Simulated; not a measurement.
**ZrWO4: what a guessed cell relaxes into**

The task: take a trial cell of ZrWO4 to zero force and stress.

Program: an electronic-structure code. Level of theory: DFT PBE, scalar-relativistic, plane waves, PAW. These are calculated values, not measurements.

1 further run of the same task is left out (set aside as unsound or not needed).

## 1. The system as given

It takes space group F-43m (No. 216, cubic). The conventional cell has a = 6.547 Å, b = 6.547 Å, c = 6.547 Å, α = 90.00°, β = 90.00°, γ = 90.00°. Zr (site symmetry -43m) is surrounded by 12 O at 2.72 Å and 4 W at 2.84 Å. W (site symmetry -43m) has 12 O at 2.71 Å and 4 Zr at 2.84 Å as nearest neighbours. Around O (site symmetry 3m) lie 6 O at 2.29 to 2.34 Å and 3 W at 2.71 Å and 3 Zr at 2.72 Å.

Coordinates:

```cif
data_structure
_symmetry_space_group_name_H-M 'P 1'
_symmetry_Int_Tables_number 1
_cell_length_a 4.6296
_cell_length_b 4.6296
_cell_length_c 4.6296
_cell_angle_alpha 60.000
_cell_angle_beta 60.000
_cell_angle_gamma 60.000
_cell_volume 70.16
loop_
_atom_site_label
_atom_site_type_symbol
_atom_site_fract_x
_atom_site_fract_y
_atom_site_fract_z
_atom_site_occupancy
Zr1 Zr 0.00000 0.00000 0.00000 1
W1 W 0.75000 0.75000 0.75000 1
O1 O 0.87139 0.37620 0.37620 1
O2 O 0.37620 0.37620 0.37620 1
O3 O 0.37620 0.87139 0.37620 1
O4 O 0.37620 0.37620 0.87139 1
```

A structure generator made this guess: species swapped into a database cell of CeMnNi4 (F-43m, No. 216), with Zr on the Ce sites, W on the Mn sites and O on the Ni sites. Lengths come from tabulated atomic sizes and are only a guess.

## 2. A first look at the guess

input.yaml

```yaml
crystal:
  lattice:
    - [0.0, 3.273613, 3.273613]
    - [3.273613, 0.0, 3.273613]
    - [3.273613, 3.273613, 0.0]
  atoms:
    - { symbol: Zr, position: [0.0, 0.0, 0.0] }
    - { symbol: W, position: [0.75, 0.75, 0.75] }
    - { symbol: O, position: [0.87138599, 0.37620467, 0.37620467] }
    - { symbol: O, position: [0.37620467, 0.37620467, 0.37620467] }
    - { symbol: O, position: [0.37620467, 0.87138599, 0.37620467] }
    - { symbol: O, position: [0.37620467, 0.37620467, 0.87138599] }
basis:
  ecutwfc: 420
kpoints:
  mp_grid: { grid: [4, 4, 4] }
hamiltonian:
  xc: pbe
scf:
  occupations: { method: gaussian, width: 0.1 }
  lower_state_search: "off"
output:
  forces: true
  stress: true
  eigenvalues: true
```

Started as:

```console
$ dft run input.yaml --threads 1 --pin off --max-ram 2560MiB --backend cpu --events-out ev --progress --plain --runs-dir out
```

Output (excerpt; [...] marks lines left out):

```text
[...]
SCF converged after 7 iterations
Free energy (F): -16824.426211 eV
[...]
E sigma→0 (E₀):  -16824.399747 eV
Entropy (-TS):   -0.052926 eV (-8.821 meV/atom)
Fermi energy:    12.558772 eV
[...]
--- Forces (eV/Å), atoms counted from 1 ---
  atom   1  Zr     0.00000000    -0.00000000    -0.00000000
  atom   2  W     -0.00000000     0.00000000     0.00000000
  atom   3  O     -0.06382509     0.06382509     0.06382509
  atom   4  O     -0.06382509    -0.06382509    -0.06382509
  atom   5  O      0.06382509    -0.06382509     0.06382509
  atom   6  O      0.06382509     0.06382509    -0.06382509
[...]
--- Stress (GPa, compression-positive) ---
      -15.124566      -0.000000      -0.000000
       -0.000000     -15.124566      -0.000000
       -0.000000      -0.000000     -15.124566
  P = ⅓ Tr σ = -15.1246 GPa (-151.246 kbar)
--- Band table (eV; the first three rows and the last of 8) ---
[...]
```

Run time: 1.1 s. Hardware: 1 thread of Intel Xeon 6975P-C (Granite Rapids), shared host; peak memory 0.38 GiB.

From the probe: pressure -15.1 GPa, largest force 0.11 eV/Å, gap on this mesh none (metal). A guess like this is first relaxed loosely on the coarse mesh.

## 3. Rough relaxation on the coarse mesh

input.yaml, as its differences from that of step 2:

```diff
@@ -25 +25,9 @@
   eigenvalues: true
+  populations: true
+magnetization:
+  spin_polarized: true
+relax:
+  adjacent_minimum: "off"
+  f_tol: 0.04
+  max_steps: 70
+  cell: { stress_tol: 0.4 }
```

Started as:

```console
$ dft run input.yaml --threads 1 --pin off --max-ram 2560MiB --backend cpu --events-out ev --progress --plain --runs-dir out
```

Output:

```text
Warning: RAYON_NUM_THREADS=1 ignored (pool sized by the plan → 1); use --threads N
band count auto-derived: 34 (N_el = 50.0; filled up to band 25; 31 by the electrons, moments and atoms)
Engine: dft, x86_64-unknown-linux-gnu
Pseudopotentials: kind: paw
Pseudopotential: Zr, paw, valence charge 12, recommended cutoff 420 eV (normal), Zr.paw
Pseudopotential: W, paw, valence charge 14, recommended cutoff 420 eV (normal), W.paw
Pseudopotential: O, paw, valence charge 6, recommended cutoff 420 eV (normal), O.paw
Functional definition: PBE
  parameter kappa = 0.804
  parameter beta = 0.06672455060314922
  exchange = pbe_x(kappa = kappa, mu = beta*pi^2/3)
  correlation = pbe_c(beta = beta)
Crystal: 6 atoms, lattice volume = 70.164 Å³
Basis set: ecut = 420 eV, 1363 PW (Γ), exchange–correlation on 64×64×64 points (8 copies of the dense FFT grid, shifted against one another)
Bands: 34, of which v1, the nominal top of the filled ones, is band 25 counted from 1 (24 counted from 0)
Symmetry: 24 space group operations
Space group: F-43m (ITA 216), of the structure as read, at distance tolerance 4.1e-5 Å
k-points: 8 of 64 (time reversal used)
Non-local potential: Zr, projectors of the file, l = 0: 3, l = 1: 2, l = 2: 2, l = 3: 2
Non-local potential: W, projectors of the file, l = 0: 3, l = 1: 2, l = 2: 2, l = 3: 1
Non-local potential: O, projectors of the file, l = 0: 2, l = 1: 2, l = 2: 1
PAW form: soft (Blöchl's): semilocal exchange-correlation on the pseudo side does not see the compensation charge
PAW one-centre angular grid: Zr, 590 points (default); XC on 64 Gauss nodes
PAW one-centre angular grid: W, 590 points (default); XC on 64 Gauss nodes
PAW one-centre angular grid: O, 110 points (default); XC on 64 Gauss nodes
Initial density: superposition of atomic densities (chi_scale 0.1, normalization cell, long waves kept (reshape's long-wave potential 0.01 eV rms))
Initial wavefunctions: pseudopotential atomic-orbital guess
Functional: x = pbe(κ = 0.804, μ = 0.2195149727645171), c = pbe(β = 0.06672455060314922)
SCF iter   1: F=—  HF=-16831.783435 eV  |F-HF|=—  |Δ(HF+E_count)|=         —  Δρ=1.18e-1 (↑1.18e-1 ↓1.18e-1)  dr2=7.03e1  dr2_m=0.00e0  M=0.000 μB ∫|m|=0.000 μB  β_m=0.30  ethr=3.10e-3  ⟨swp⟩=5.4  Hψ=1097  notcnv=0
preconditioner: auto → Kerker (q_TF=auto, 2.579 Å⁻¹)  [metal: Δε(μ)=0.022 eV  Ē_g=7.527 eV  σ=0.100 eV  W_gap=0.12  n_scr=14 (ndim 8)  ℏωp=25.8 eV  f_vac=0.000  D(μ)=9.60/eV (n_scr^D=136)]
spin=Collinear: Kerker preconditioning applied to the charge; magnetization (m = ρ↑ − ρ↓) channel mixes plain (no charge-response kernel on spin).
SCF iter   2: F=—  HF=-16824.732660 eV  |F-HF|=—  |Δ(HF+E_count)|=    7.05e0  Δρ=3.04e-2 (↑3.04e-2 ↓3.04e-2)  dr2=2.72e0  dr2_m=0.00e0  M=0.000 μB ∫|m|=0.000 μB  β_m=0.29  ethr=3.10e-3  ⟨swp⟩=3.0  Hψ=557  notcnv=0  defer=27
SCF iter   3: F=—  HF=-16824.517596 eV  |F-HF|=—  |Δ(HF+E_count)|=   2.15e-1  Δρ=1.91e-2 (↑1.91e-2 ↓1.91e-2)  dr2=1.16e0  dr2_m=0.00e0  M=0.000 μB ∫|m|=0.000 μB  β_m=0.38  ethr=3.10e-3  ⟨swp⟩=2.6  Hψ=372  notcnv=0  defer=21
SCF iter   4: F=—  HF=-16818.970147 eV  |F-HF|=—  |Δ(HF+E_count)|=    5.55e0  Δρ=1.18e-1 (↑1.18e-1 ↓1.02e-1)  dr2=2.61e-1  dr2_m=7.68e0  M=8.403 μB ∫|m|=8.403 μB  ethr=2.32e-3  ⟨swp⟩=1.6  Hψ=282  notcnv=0  defer=18
Mixer restart at iter 4: flushing history
SCF iter   5: F=—  HF=-16824.098896 eV  |F-HF|=—  |Δ(HF+E_count)|=         —  Δρ=4.19e-2 (↑3.11e-2 ↓4.19e-2)  dr2=1.32e0  dr2_m=5.99e-1  M=5.532 μB ∫|m|=5.538 μB  β_m=0.38  ethr=5.22e-4  ⟨swp⟩=4.5  Hψ=1421  notcnv=0  defer=32
SCF iter   6: F=—  HF=-16824.281695 eV  |F-HF|=—  |Δ(HF+E_count)|=   1.83e-1  Δρ=2.41e-2 (↑2.25e-2 ↓2.41e-2)  dr2=4.46e-1  dr2_m=2.73e-1  M=5.309 μB ∫|m|=5.313 μB  β_m=0.41  ethr=5.22e-4  ⟨swp⟩=2.3  Hψ=1025  notcnv=0  defer=33
SCF iter   7: F=—  HF=-16824.415134 eV  |F-HF|=—  |Δ(HF+E_count)|=   1.33e-1  Δρ=1.69e-2 (↑1.65e-2 ↓1.69e-2)  dr2=5.44e-2  dr2_m=1.60e-1  M=5.013 μB ∫|m|=5.021 μB  β_m=0.55  ethr=5.22e-4  ⟨swp⟩=2.1  Hψ=769  notcnv=0  defer=35
SCF iter   8: F=—  HF=-16824.645285 eV  |F-HF|=—  |Δ(HF+E_count)|=   2.30e-1  Δρ=1.07e-2 (↑1.01e-2 ↓1.07e-2)  dr2=2.05e-2  dr2_m=6.19e-2  M=4.126 μB ∫|m|=4.156 μB  β_m=0.81  ethr=1.09e-4  ⟨swp⟩=2.0  Hψ=904  notcnv=0  defer=35
SCF iter   9: F=—  HF=-16824.769927 eV  |F-HF|=—  |Δ(HF+E_count)|=   1.25e-1  Δρ=5.61e-3 (↑4.20e-3 ↓5.61e-3)  dr2=4.20e-2  dr2_m=8.67e-3  M=3.347 μB ∫|m|=3.449 μB  β_m=0.84  ethr=4.10e-5  ⟨swp⟩=2.0  Hψ=1091  notcnv=0  defer=35
SCF iter  10: F=—  HF=-16824.775041 eV  |F-HF|=—  |Δ(HF+E_count)|=   5.11e-3  Δρ=2.79e-3 (↑2.47e-3 ↓2.79e-3)  dr2=1.07e-2  dr2_m=2.41e-3  M=3.236 μB ∫|m|=3.329 μB  β_m=0.92  ethr=4.10e-5  ⟨swp⟩=1.6  Hψ=652  notcnv=0  defer=36
SCF iter  11: F=—  HF=-16824.776613 eV  |F-HF|=—  |Δ(HF+E_count)|=   1.57e-3  Δρ=1.08e-3 (↑8.18e-4 ↓1.08e-3)  dr2=1.15e-3  dr2_m=4.36e-4  M=3.254 μB ∫|m|=3.324 μB  β_m=0.96  ethr=2.14e-5  ⟨swp⟩=2.3  Hψ=691  notcnv=0  defer=36
SCF iter  12: F=—  HF=-16824.777295 eV  |F-HF|=—  |Δ(HF+E_count)|=   6.83e-4  Δρ=5.09e-4 (↑1.42e-4 ↓5.09e-4)  dr2=2.86e-4  dr2_m=4.34e-5  M=3.176 μB ∫|m|=3.249 μB  β_m=0.98  ethr=2.31e-6  ⟨swp⟩=2.0  Hψ=885  notcnv=0  defer=36
SCF iter  13: F=—  HF=-16824.777303 eV  |F-HF|=—  |Δ(HF+E_count)|=   8.19e-6  Δρ=1.88e-4 (↑1.21e-4 ↓1.88e-4)  dr2=1.43e-5  dr2_m=1.28e-5  M=3.192 μB ∫|m|=3.262 μB  β_m=0.99  ethr=5.73e-7  ⟨swp⟩=2.0  Hψ=595  notcnv=0  defer=36
SCF iter  14: F=—  HF=-16824.777316 eV  |F-HF|=—  |Δ(HF+E_count)|=   1.21e-5  Δρ=1.94e-4 (↑2.03e-5 ↓1.94e-4)  dr2=4.24e-5  dr2_m=6.83e-6  M=3.182 μB ∫|m|=3.252 μB  β_m=0.99  ethr=2.86e-8  ⟨swp⟩=2.0  Hψ=901  notcnv=0  defer=36
SCF iter  15: F=—  HF=-16824.777316 eV  |F-HF|=—  |Δ(HF+E_count)|=   3.77e-7  Δρ=7.35e-5 (↑8.09e-6 ↓7.35e-5)  dr2=6.70e-6  dr2_m=7.70e-7  M=3.183 μB ∫|m|=3.253 μB  β_m=0.99  ethr=2.86e-8  ⟨swp⟩=1.9  Hψ=620  notcnv=0  defer=36
SCF iter  16: F=—  HF=-16824.777316 eV  |F-HF|=—  |Δ(HF+E_count)|=   2.85e-7  Δρ=1.81e-5 (↑2.80e-6 ↓1.81e-5)  dr2=3.54e-7  dr2_m=5.95e-8  M=3.184 μB ∫|m|=3.253 μB  β_m=1.00  ethr=1.34e-8  ⟨swp⟩=1.4  Hψ=545  notcnv=0  defer=36
iter 17 did not close the SCF: its close was put off until two iterations running show no level that it waits for move by more than its bar (scf_convergence_deferred on its scf_iter line)
SCF iter  17: F=-16824.777316 eV  HF=-16824.777316 eV  |F-HF|=2.71e-8  |Δ(HF+E_count)|=   1.41e-8  Δρ=3.38e-6 (↑1.99e-6 ↓3.38e-6)  dr2=3.01e-8  dr2_m=1.18e-9  M=3.184 μB ∫|m|=3.253 μB  β_m=0.86  ethr=2.00e-10  ⟨swp⟩=8.9  Hψ=1993  notcnv=0
iter 18 did not close the SCF: its close was put off until two iterations running show no level that it waits for move by more than its bar (scf_convergence_deferred on its scf_iter line)
SCF iter  18: F=-16824.777316 eV  HF=-16824.777316 eV  |F-HF|=7.28e-12  |Δ(HF+E_count)|=   2.22e-9  Δρ=2.79e-7 (↑2.79e-7 ↓2.68e-7)  dr2=1.53e-10  dr2_m=2.08e-11  M=3.184 μB ∫|m|=3.253 μB  β_m=0.93  ethr=6.03e-11  ⟨swp⟩=1.9  Hψ=1253  notcnv=0
SCF iter  19: F=-16824.777316 eV  HF=-16824.777316 eV  |F-HF|=3.64e-12  |Δ(HF+E_count)|=  6.91e-11  Δρ=6.15e-8 (↑6.15e-8 ↓4.42e-8)  dr2=6.62e-12  dr2_m=7.75e-13  M=3.184 μB ∫|m|=3.253 μB  ethr=1.00e-12  ⟨swp⟩=1.0  Hψ=1291  notcnv=0
SCF 1 converged in 19 iterations: F = -16824.777316 eV  dr2 = 6.62e-12
relax step   1: F+E_penalty+E_count = -16824.77731564 eV  Δ(F+E_penalty+E_count) = +0.000e0 eV  max|allowed force component| = 1.198e-1 eV/Å  Δτ_max = 0.0000 Å  P = -13.398 GPa  Ω = 70.164 Å³  (19 SCF iters, dr2 threshold 1.00e-7 eV, accepted)
[... from here on, the SCF cycles and remarks between the steps are left out ...]
relax step   2: F+E_penalty+E_count = -16824.96474797 eV  Δ(F+E_penalty+E_count) = -1.874e-1 eV  max|allowed force component| = 1.204e-1 eV/Å  Δτ_max = 0.0177 Å  P = +12.157 GPa  Ω = 60.428 Å³  energy of the carried Pulay correction = +4.611e-2 eV  (10 SCF iters, dr2 threshold 6.00e-7 eV, accepted)
relax step   3: F+E_penalty+E_count = -16825.07768038 eV  Δ(F+E_penalty+E_count) = -1.129e-1 eV  max|allowed force component| = 1.935e-2 eV/Å  Δτ_max = 0.0085 Å  P = -1.573 GPa  Ω = 64.700 Å³  energy of the carried Pulay correction = +2.506e-2 eV  (8 SCF iters, dr2 threshold 6.00e-7 eV, accepted)
relax step   4: F+E_penalty+E_count = -16825.08317044 eV  Δ(F+E_penalty+E_count) = -5.490e-3 eV  max|allowed force component| = 3.226e-4 eV/Å  Δτ_max = 0.0013 Å  P = -0.072 GPa  Ω = 64.158 Å³  energy of the carried Pulay correction = +2.766e-2 eV  (6 SCF iters, dr2 threshold 6.00e-7 eV, accepted)
relax step   5: F+E_penalty+E_count = -16825.06600925 eV  Δ(F+E_penalty+E_count) = +1.716e-2 eV  max|allowed force component| = 2.531e-4 eV/Å  Δτ_max = 0.0000 Å  P = -0.610 GPa  Ω = 64.158 Å³  stress off target by 6.10e-1 GPa  SCF on the basis re-selected at this cell (its energy is not comparable with the rows above)  (6 SCF iters)
relax step   6: F+E_penalty+E_count = -16825.06739870 eV  Δ(F+E_penalty+E_count) = -1.389e-3 eV  max|allowed force component| = 1.467e-4 eV/Å  Δτ_max = 0.0000 Å  P = -0.009 GPa  Ω = 63.949 Å³  energy of the carried Pulay correction = +9.843e-4 eV  (5 SCF iters, dr2 threshold 6.00e-7 eV, accepted)
relax step   7: F+E_penalty+E_count = -16825.06616156 eV  Δ(F+E_penalty+E_count) = +1.237e-3 eV  max|allowed force component| = 1.823e-4 eV/Å  Δτ_max = 0.0000 Å  P = -0.026 GPa  Ω = 63.949 Å³  stress off target by 2.64e-2 GPa  SCF on the basis re-selected at this cell (its energy is not comparable with the rows above)  (5 SCF iters)
basis re-selected at this cell: Δ(F+E_penalty+E_count) = +1.237e-3 eV, ΔP = -0.017 GPa vs the last step (what re-selecting the basis moved, of the pressure what is left beyond the Pulay correction that the steps carried, after the strain that the cell walked since its last selection, with what the two solves' SCF thresholds leave and, on support functions, any second-order correction that the steps lacked; it is no measure of the basis error at this ecutwfc). This SCF's stress stands 2.64e-2 GPa from its target on what of the cell is left free (relax.cell.stress_tol is 4.00e-1 GPa) and its largest allowed force component is 1.82e-4 eV/Å (relax.f_tol is 4.00e-2 eV/Å): within both
SCF converged after 5 iterations
Magnetization: 2.9705 μB (26.4852 up, 23.5148 down)
Absolute magnetization: 3.0056 μB (∫|ρ↑−ρ↓|, with the PAW one-centre terms)
Spin contamination: 0.0181 ħ² per cell (⟨S²⟩ above its minimum at these occupations)
Per-site moments (μB) at R_I (Å): [(0.016824771365868442, 1.0857959788891247), (0.2981069289425154, 1.085359941331781), (0.6302100409039902, 0.9237381988284264), (0.6302100409039902, 0.9237381988284264), (0.6302100409039907, 0.9237381988284264), (0.6302100409039909, 0.9237381988284266)]
Free energy (F): -16825.066162 eV
Harris-Foulkes:  -16825.066162 eV  (|F-HF|=5.31e-10)
Internal energy: -16825.048320 eV  (E = F + TS)
E sigma→0 (E₀):  -16825.057241 eV
Entropy (-TS):   -0.017842 eV (-2.974 meV/atom)
Fermi energy:    14.214089 eV
--- Per-component energies (eV) ---
  E_band       = -156.970746
  E_kinetic    = 1469.451503
  E_local      = -2080.694948  (includes V_loc(G=0)·N_el)
  E_nonlocal   = 277.174229
  E_hartree    = 659.636852
  E_xc         = -717.836191
  E_vxc        = -798.680697  (∫ρ·V_xc dr)
  E_paw        = -12144.614522  (= ΣΔE_a)
  E_vpaw       = -343.503445  (= ΣTr[D̂ρ^β])
  E_aug_tail   = 0.009144  (compensation charges beyond the density's cutoff)
  E_ewald      = -4288.174387
  E_smearing   = -0.017842  (= −TS)
  E_closure    = 0.000000  (closes the sum)
  Σ components = -16825.066162   (vs F -16825.066162, Δ=0.00e0)
--- Forces (eV/Å), atoms counted from 1 ---
  atom   1  Zr     0.00000000    -0.00000000    -0.00000000
  atom   2  W     -0.00000000     0.00000000     0.00000000
  atom   3  O      0.00018231    -0.00018231    -0.00018231
  atom   4  O      0.00018231     0.00018231     0.00018231
  atom   5  O     -0.00018231     0.00018231    -0.00018231
  atom   6  O     -0.00018231    -0.00018231     0.00018231
  max |Σ_I F_I| component: 3.59e-17 eV/Å
--- Stress (GPa, compression-positive) ---
       -0.026409       0.000000       0.000000
        0.000000      -0.026409       0.000000
        0.000000      -0.000000      -0.026409
  P = ⅓ Tr σ = -0.0264 GPa (-0.264 kbar)
--- Band table (eV; the first three rows and the last of 16) ---
  k-point 0 ↑: bands = ["-60.4280", "-34.8190", "-24.6885", "-24.6885", "-24.6885", "-12.8824", "-12.8824", "-12.8824", "-6.4782", "-3.0745", "-3.0745", "-3.0745", "6.6401", "7.8932", "7.8932", "7.8932", "7.9249", "7.9249", "13.3214", "13.3214", "13.3214", "13.4231", "13.4231", "13.4231", "13.6556", "14.1266", "14.1266", "14.1266", "16.1335", "16.1335", "18.5004", "18.5004", "18.5004", "18.5417"]
[... 3 lines left out ...]
--- Relaxed structure (5 steps of the walk, 5 accepted, 2 SCFs on fresh bases) ---
  F+E_penalty+E_count = -16825.06616156 eV   max|allowed force component| = 1.823e-4 eV/Å   (the final SCF, on the basis selected at the relaxed cell)
  cell:  # Å, volume = 63.9486 Å³
    - [-4.28989025110982e-33, 3.1739525737605288, 3.1739525737605288]
    - [3.1739525737605288, -9.717939848118247e-33, 3.1739525737605288]
    - [3.1739525737605288, 3.1739525737605288, -1.246883929817337e-33]
  atoms:
    - { symbol: Zr, position: [-1.6559718153694154e-20, 1.490374633832623e-19, -2.7599530256160735e-20] }
    - { symbol: W, position: [0.75, 0.75, 0.75] }
    - { symbol: O, position: [0.8741715669847707, 0.3752761443384098, 0.3752761443384097] }
    - { symbol: O, position: [0.3752761443384098, 0.3752761443384098, 0.3752761443384098] }
    - { symbol: O, position: [0.3752761443384098, 0.8741715669847707, 0.3752761443384097] }
    - { symbol: O, position: [0.3752761443384098, 0.3752761443384098, 0.8741715669847707] }
--- Löwdin populations: 6 sites ---
  site symbol       q [e]    m [muB]
     0     Zr     11.0956    -0.0167
     1      W     12.9907     0.3532
     2      O      6.4232     0.6595
     3      O      6.4232     0.6595
     4      O      6.4232     0.6595
     5      O      6.4232     0.6595
  spilling = 0.004419 (of n_electrons = 50.000000)
```

Wall time 17 s (1 thread of Intel Xeon 6975P-C (Granite Rapids), shared host); peak memory 0.42 GiB.

Relaxation path:

| step | E - E(step 1) (eV/cell) | largest force component (eV/Å) | pressure (GPa) | volume (Å³) |
| --- | --- | --- | --- | --- |
| 1 | 0.0000 | 0.1198 | -13.40 | 70.16 |
| 2 | -0.1874 | 0.1204 | 12.16 | 60.43 |
| 3 | -0.3004 | 0.0193 | -1.57 | 64.70 |
| 4 | -0.3059 | 0.0003 | -0.07 | 64.16 |
| 5 | -0.2887 | 0.0003 | -0.61 | 64.16 |
| 6 | -0.2901 | 0.0001 | -0.01 | 63.95 |
| 7 | -0.2888 | 0.0002 | -0.03 | 63.95 |

Step 1 is the start. Steps 5, 7 each repeat the geometry before them on a plane-wave basis chosen anew, so the energy can jump there without any move.

Lengths and angles in the start's conventional setting:

|  | before | after | change |
| --- | --- | --- | --- |
| a (Å) | 6.547 | 6.348 | -3.0 % |
| b (Å) | 6.547 | 6.348 | -3.0 % |
| c (Å) | 6.547 | 6.348 | -3.0 % |
| volume (Å³/atom) | 11.69 | 10.66 | -8.9 % |
| shortest distance (Å) | 2.292 | 2.239 | -2.3 % |
| space group (0.01 Å) | F-43m | F-43m | same |

The run keeps the 24 symmetry operations of the start, so it could not have lowered the symmetry.

Per atom:

```csv
atom,moment in the atom's sphere (μB),Löwdin electrons
Zr1,0.02,11.10
W2,0.30,12.99
O3,0.63,6.42
O4,0.63,6.42
O5,0.63,6.42
O6,0.63,6.42
```

The Löwdin counts miss 0.22 of the 50 electrons, which the atomic orbitals do not span, so they are no charges.

## 4. Coarse relaxation, continued

The end of the coarse run is made exact in the group found at a tolerance of 0.06 Å and reduced to its primitive cell.

input.yaml

```yaml
crystal:
  lattice:
    - [0.0, 3.1739525738, 3.1739525738]
    - [3.1739525738, 0.0, 3.1739525738]
    - [3.1739525738, 3.1739525738, 0.0]
  atoms:
    - { symbol: Zr, position: [0.0, 0.0, 0.0] }
    - { symbol: W, position: [0.25, 0.25, 0.25], spin: 0.33 }
    - { symbol: O, position: [0.6247238557, 0.6247238557, 0.125828433], spin: 0.69 }
    - { symbol: O, position: [0.6247238557, 0.125828433, 0.6247238557], spin: 0.69 }
    - { symbol: O, position: [0.125828433, 0.6247238557, 0.6247238557], spin: 0.69 }
    - { symbol: O, position: [0.6247238557, 0.6247238557, 0.6247238557], spin: 0.69 }
basis:
  ecutwfc: 420
kpoints:
  mp_grid: { grid: [6, 6, 6] }
hamiltonian:
  xc: pbe
scf:
  occupations: { method: gaussian, width: 0.1 }
  lower_state_search: "off"
output:
  forces: true
  stress: true
  eigenvalues: true
  populations: true
magnetization:
  spin_polarized: true
relax:
  adjacent_minimum: "off"
  f_tol: 0.04
  max_steps: 70
  cell: { stress_tol: 0.4 }
```

Started as:

```console
$ dft run input.yaml --threads 1 --pin off --max-ram 2560MiB --backend cpu --events-out ev --progress --plain --runs-dir out
```

Output (excerpt; [...] marks lines left out):

```text
[...]
relax step   2: F+E_penalty+E_count = -16825.06142437 eV  Δ(F+E_penalty+E_count) = +3.020e-10 eV  max|allowed force component| = 1.240e-2 eV/Å  Δτ_max = 0.0000 Å  P = -0.254 GPa  Ω = 63.949 Å³  stress off target by 2.54e-1 GPa  SCF on the basis re-selected at this cell (its energy is not [...]
SCF converged after 2 iterations
Magnetization: 2.8779 μB (26.4390 up, 23.5610 down)
[...]
    - { symbol: O, position: [0.12582843297500002, 0.6247238556749999, 0.6247238556749999] }
    - { symbol: O, position: [0.6247238556749999, 0.6247238556749999, 0.6247238556749999] }
--- Löwdin populations: 6 sites ---
  site symbol       q [e]    m [muB]
     0     Zr     11.1013     0.0158
     1      W     12.9927     0.3181
     2      O      6.4219     0.6370
     3      O      6.4219     0.6370
     4      O      6.4219     0.6370
     5      O      6.4219     0.6370
  spilling = 0.004369 (of n_electrons = 50.000000)
```

Wall time 11 s (1 thread of Intel Xeon 6975P-C (Granite Rapids), shared host); peak memory 0.43 GiB.

By site:

```csv
atom,moment in the atom's sphere (μB),Löwdin electrons
Zr1,0.04,11.10
W2,0.27,12.99
O3,0.61,6.42
O4,0.61,6.42
O5,0.61,6.42
O6,0.61,6.42
```

The Löwdin counts miss 0.22 of the 50 electrons, which the atomic orbitals do not span, so they are no charges.

(Continued in part 2 of 3.)
